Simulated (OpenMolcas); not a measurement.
# Ir⁶⁺ among point charges: CASSCF and CASPT2 levels and susceptibility

How does a field of 6 point charges split the states of Ir⁶⁺, and what χT follows?

The numbers are computed with OpenMolcas 26.06 (state-averaged CASSCF and CASPT2, spin-orbit coupling by RASSI with atomic mean-field integrals), except any that are marked as measured or tabulated.

## 1. Starting point

| Quantity | Value |
| --- | --- |
| Species | Ir⁶⁺ (iridium, Z = 77, 71 electrons) |
| Basis | ANO-RCC-VTZP [8s7p5d3f1g], 84 functions |
| Scalar Hamiltonian | DKH2, point nucleus |
| Inactive shells | 1s 2s 2p 3s 3p 3d 4s 4p 4d 4f 5s 5p |
| Active space | 3 electrons in 5 orbitals (5d) |
| Some configurations of this space | 5d³ |
| Orbitals | optimised for each spin and parity, averaged over all roots |

Outer shells as boxes (Hund's rule):

5d3
```
5d [↑ ][↑ ][↑ ][  ][  ]
```

The ion sits among 6 point charges of -1.7 e arranged as an octahedron (Oh), 1.99 Å from the ion.

Each step is its own input file, run in one work folder so that later steps find the files of earlier ones. Labels, J, g values, rates, χT and fits are worked out afterwards by a script from the matrices that RASSI stores. The input lists half of the charges; inversion (Group=XYZ) makes the rest.

## 2. Basis and integrals

File a.inp:

```
&GATEWAY
Coord
1

Ir 0.0 0.0 0.0
Basis=ANO-RCC-VTZP
Group=XYZ
NoMove
AngMom=0.0 0.0 0.0
AMFI
XField
3 Angstrom 0
1.990000 0.000000 0.000000 -1.700000
0.000000 1.990000 0.000000 -1.700000
0.000000 0.000000 1.990000 -1.700000
&SEWARD
```

Launch:

```sh
> OMP_NUM_THREADS=1 MOLCAS_MEM=1689 MOLCAS_PROJECT=a pymolcas a.inp > a.log
```

Output:

```text
Basis set label: IR.ANO-RCC...8S7P5D3F1G.

      Electronic valence basis set:
      ------------------
      Associated Effective Charge  77.000000 au
      Associated Actual Charge     77.000000 au
      Nuclear Model: Point charge

      Shell  nPrim  nBasis  Cartesian Spherical Contaminant
         s      24       8        X
         p      21       7        X
         d      15       5                 X
         f      11       3                 X
         g       4       1                 X
                  Relativistic Douglas-Kroll-Hess integrals:
                    - DKH order of Hamiltonian: 2
                    - DKH order of Properties : 0
                  Atomic mean-field integrals
```

## 3. CASSCF: quartets of even parity, 10 roots

File a.inp:

```
&RASSCF
FileOrb=start.orb
Symmetry=1
Spin=4
nActEl=3 0 0
Inactive=15 19
Ras2=5 0
CIRoot=10 10 1
SDav=10
CIMx=300
Iter=120 100
PrWF=0.3
OrbListing=Nothing
MaxOrb=0
>>> COPY $Project.JobIph JOB001
```

start.orb holds the contracted functions of the basis, ordered by shell, or the orbitals of the step before.

Output:

```text
Wave function specifications:
      -----------------------------

      Number of closed shell electrons          68
      Number of electrons in active shells       3
      Max number of holes in RAS1 space          0
      Max nr of electrons in RAS3 space          0
      Number of inactive orbitals               34
      Number of active orbitals                  5
      Number of secondary orbitals              45
      Spin quantum number                      1.5
      State symmetry                             1
Orbital specifications:
      -----------------------

      Symmetry species                           1   2
                                                ag  au
      Frozen orbitals                            0   0
      Inactive orbitals                         15  19
      Active orbitals                            5   0
      RAS1 orbitals                              0   0
      RAS2 orbitals                              5   0
      RAS3 orbitals                              0   0
      Secondary orbitals                        22  23
      Deleted orbitals                           0   0
      Number of basis functions                 42  42
      Number of CSFs                            10
      Number of root(s) required                10
      Iter CI   SX   CI       RASSCF       Energy    max ROT     max BLB   max BLB  Level Ln srch  Step   QN
          iter iter root      energy       change     param      element    value   shift minimum  type update
 Nr of preliminary CI iterations:   1
      Total energies have been shifted. Add               -17000.00 au
        1   1    8    0  -818.14609393    0.00E+00   2.69E-01*  19  22 2  4.87E-01*  0.00   0.00    SX    NO
        2   1    8    0  -818.71980556   -5.74E-01* -2.85E-02   13  39 2  1.82E-01*  0.00   0.00    SX    NO
        3   1    8    0  -818.75028485   -3.05E-02* -1.45E-02   13  39 2 -9.83E-02*  0.00   0.00    SX    NO
        4   1    8    0  -818.75730500   -7.02E-03* -7.57E-03   13  39 2  5.73E-02*  0.00   0.00    SX    NO
        5   1    7    0  -818.75975159   -2.45E-03*  3.10E-03   13  39 2 -3.51E-02*  0.00   0.62    QN   YES
        6   1    6    0  -818.76119989   -1.45E-03* -9.30E-05   13  39 2 -9.28E-04*  0.00   1.03    QN   YES
        7   1    4    0  -818.76120086   -9.71E-07* -1.10E-05   15  23 1 -1.13E-05   0.00   1.00    QN   YES
        8   1    4    0  -818.76120086   -3.97E-10  -1.50E-06   15  23 1 -2.02E-06   0.00   0.91    QN   YES
      Convergence after  8 iterations
        9   1    4    0  -818.76120086   -1.82E-11  -1.50E-06   15  23 1 -2.14E-07   0.00   0.91    QN   YES
      Natural orbitals and occupation numbers for root  1
      sym 1:   1.000000   1.000000   0.000000   1.000000   0.000000
      Natural orbitals and occupation numbers for root  2
      sym 1:   0.903365   1.000000   0.903365   0.096635   0.096635
      Natural orbitals and occupation numbers for root  3
      sym 1:   1.000000   0.045297   0.954703   0.045297   0.954703
::    RASSCF root number  1 Total energy: -17818.81495594
::    RASSCF root number  2 Total energy: -17818.78680219
::    RASSCF root number  3 Total energy: -17818.78680219
::    RASSCF root number  4 Total energy: -17818.78680219
::    RASSCF root number  5 Total energy: -17818.76671018
::    RASSCF root number  6 Total energy: -17818.76671018
::    RASSCF root number  7 Total energy: -17818.76671018
::    RASSCF root number  8 Total energy: -17818.71217186
::    RASSCF root number  9 Total energy: -17818.71217186
::    RASSCF root number 10 Total energy: -17818.71217186
```

## 4. CASSCF: doublets of even parity, 40 roots

File a.inp:

```
&RASSCF
FileOrb=start.orb
Symmetry=1
Spin=2
nActEl=3 0 0
Inactive=15 19
Ras2=5 0
CIRoot=40 40 1
SDav=40
CIMx=300
Iter=120 100
PrWF=0.3
OrbListing=Nothing
MaxOrb=0
>>> COPY $Project.JobIph JOB002
```

Output:

```text
Wave function specifications:
      -----------------------------

      Number of closed shell electrons          68
      Number of electrons in active shells       3
      Max number of holes in RAS1 space          0
      Max nr of electrons in RAS3 space          0
      Number of inactive orbitals               34
      Number of active orbitals                  5
      Number of secondary orbitals              45
      Spin quantum number                      0.5
      State symmetry                             1
Orbital specifications:
      -----------------------

      Symmetry species                           1   2
                                                ag  au
      Frozen orbitals                            0   0
      Inactive orbitals                         15  19
      Active orbitals                            5   0
      RAS1 orbitals                              0   0
      RAS2 orbitals                              5   0
      RAS3 orbitals                              0   0
      Secondary orbitals                        22  23
      Deleted orbitals                           0   0
      Number of basis functions                 42  42
      Number of CSFs                            40
      Number of root(s) required                40
      Iter CI   SX   CI       RASSCF       Energy    max ROT     max BLB   max BLB  Level Ln srch  Step   QN
          iter iter root      energy       change     param      element    value   shift minimum  type update
 Nr of preliminary CI iterations:   1
      Total energies have been shifted. Add               -17000.00 au
        1   1    7    0  -818.65790700    0.00E+00  -6.06E-03   18  26 1 -6.15E-03*  0.00   0.00    SX    NO
        2   1    7    0  -818.65816860   -2.62E-04*  8.69E-04   17  23 2 -3.17E-03*  0.00   0.00    SX    NO
        3   1    6    0  -818.65817699   -8.39E-06*  2.93E-04   14  39 2  1.62E-03*  0.00   0.00    SX    NO
        4   1    6    0  -818.65817904   -2.05E-06*  1.28E-04   14  39 2 -9.91E-04*  0.00   0.00    SX    NO
        5   1    6    0  -818.65817978   -7.45E-07* -4.60E-05   14  39 2  6.10E-04*  0.00   0.62    QN   YES
        6   1    3    0  -818.65818023   -4.43E-07* -6.60E-07   15  21 1  7.68E-07   0.00   1.00    QN   YES
        7   1    2    0  -818.65818023   -3.64E-12   4.48E-08   17  23 2 -1.38E-07   0.00   0.98    QN   YES
      Convergence after  7 iterations
        8   1    2    0  -818.65818023    1.46E-11   4.48E-08   17  26 2 -3.54E-08   0.00   0.98    QN   YES
      Natural orbitals and occupation numbers for root  1
      sym 1:   0.968075   0.912670   0.077793   0.997272   0.044190
      Natural orbitals and occupation numbers for root  2
      sym 1:   0.950603   1.006008   0.044190   0.921406   0.077793
      Natural orbitals and occupation numbers for root  3
      sym 1:   0.975643   0.959928   0.084794   0.915943   0.063692
::    RASSCF root number  1 Total energy: -17818.73172585
::    RASSCF root number  2 Total energy: -17818.73172585
::    RASSCF root number  3 Total energy: -17818.72899591
::    RASSCF root number  4 Total energy: -17818.72899591
::    RASSCF root number  5 Total energy: -17818.72899591
::    RASSCF root number  6 Total energy: -17818.71407482
::    RASSCF root number  7 Total energy: -17818.70960337
::    RASSCF root number  8 Total energy: -17818.70960337
::    RASSCF root number  9 Total energy: -17818.70960337
::    RASSCF root number 10 Total energy: -17818.69983157
::    RASSCF root number 11 Total energy: -17818.69983157
::    RASSCF root number 12 Total energy: -17818.69983157
::    RASSCF root number 13 Total energy: -17818.69669032
::    RASSCF root number 14 Total energy: -17818.69669032
::    RASSCF root number 15 Total energy: -17818.69669032
::    RASSCF root number 16 Total energy: -17818.68751828
::    RASSCF root number 17 Total energy: -17818.68751828
::    RASSCF root number 18 Total energy: -17818.67894859
::    RASSCF root number 19 Total energy: -17818.67894859
::    RASSCF root number 20 Total energy: -17818.67894859
::    RASSCF root number 21 Total energy: -17818.66918638
::    RASSCF root number 22 Total energy: -17818.66918638
::    RASSCF root number 23 Total energy: -17818.66918638
::    RASSCF root number 24 Total energy: -17818.66441799
::    RASSCF root number 25 Total energy: -17818.66441799
::    RASSCF root number 26 Total energy: -17818.66441799
::    RASSCF root number 27 Total energy: -17818.64656768
::    RASSCF root number 28 Total energy: -17818.64656768
::    RASSCF root number 29 Total energy: -17818.62734126
::    RASSCF root number 30 Total energy: -17818.62315144
```

(Continued in part 2 of 2.)

Time and hardware: of two timed runs behind this, the shorter took 8.4 s of wall time and the longer 11 s, on one thread of Arm Neoverse V1. The hosts were shared with other jobs.
